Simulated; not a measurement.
# Al3Ru2: the cost of one run

Method: DFT PBE, scalar-relativistic, plane waves, PAW.

10 further runs of the same task are left out: 10 set aside as unsound or not needed.

### Step 1. Starting point

It takes space group I4/mmm (No. 139, tetragonal). Conventional cell: a = 3.101 Å, b = 3.101 Å, c = 14.358 Å, α = 90.00°, β = 90.00°, γ = 90.00°. Al (site symmetry 4/mmm) has 8 Ru at 2.67 Å and 2 Al at 2.78 Å as nearest neighbours. Around Al (site symmetry 4mm) lie 5 Ru at 2.53 to 2.87 Å and 5 Al at 2.72 to 2.78 Å. Around Ru (site symmetry 4mm) lie 9 Al at 2.53 to 2.87 Å.

Coordinates:

```
Al Ru
1.0
    -1.55067    1.55067    7.17902
     1.55067   -1.55067    7.17902
     1.55067    1.55067   -7.17902
Al Ru
3 2
Direct
  0.00000 0.00000 0.00000
  0.80611 0.80611 0.00000
  0.19389 0.19389 0.00000
  0.60599 0.60599 0.00000
  0.39401 0.39401 0.00000
```

It goes back to an entry of the Materials Project, which need not be the stable form.

This cell was relaxed beforehand with the same method: volume 13.81 Å³/atom, gap on the mesh none (metal).

### Step 2. The scan

The energy is mapped over a normal mode and a strain (zone-centre modes of the cell shown) (x along [1 0 0], y along [0 1 0], z along [0 0 1] of the conventional cell).

The axes are (1) amplitude of mode 4 (140 cm⁻¹), largest displacement in the unstrained cell: 11 values from −0.156 Å; (2) equal normal strain along x and y: 7 values from −4.00 %.

Nothing else is relaxed (the pattern is fixed in fractional coordinates). Energies count from the relaxed high-symmetry cell. Points are written as (first, second).

The modes come from a phonon run on the reference cell, made beforehand.

The patterns, per unit of each coordinate (Å):

```
atom      x1     y1     z1
 Al1   0.000  0.000  0.000
 Al2  -0.482  0.000  0.000
 Al3   0.482  0.000  0.000
 Ru4   1.000  0.000  0.000
 Ru5  -1.000  0.000  0.000
```

### Step 3. The run at (−0.156 Å, −1.33 %)

input.yaml reads:

```yaml
crystal:
  lattice:
    - [-1.5300508512, 1.5300508512, 7.1790225487]
    - [1.5300508512, -1.5300508512, 7.1790225487]
    - [1.5300508512, 1.5300508512, -7.1790225487]
  atoms:
    - { symbol: Al, position: [0.0, 0.0, 0.0] }
    - { symbol: Al, position: [0.8061065142, 0.8303285195, 0.0242220053] }
    - { symbol: Al, position: [0.1938934858, 0.1696714805, -0.0242220053] }
    - { symbol: Ru, position: [0.6059929233, 0.5556922422, -0.0503006811] }
    - { symbol: Ru, position: [0.3940070767, 0.4443077578, 0.0503006811] }
basis:
  ecutwfc: 420
kpoints:
  mp_grid: { grid: [18, 18, 18] }
hamiltonian:
  xc: pbe
  pseudopotentials: { kind: paw, paw: { folder: soft_1 } }
scf:
  occupations: { method: gaussian, width: 0.15 }
output:
  forces: true
  stress: true
  eigenvalues: true
```

Command:

```bash
$ dft run input.yaml --threads 4 --pin off --max-ram 8192MiB --backend cpu --events-out ev --progress --plain --runs-dir out
```

Q: Estimate wall time and peak memory on 4 threads of Arm Neoverse V2, shared host.

About 30 s, with a peak of 1.9 GiB.
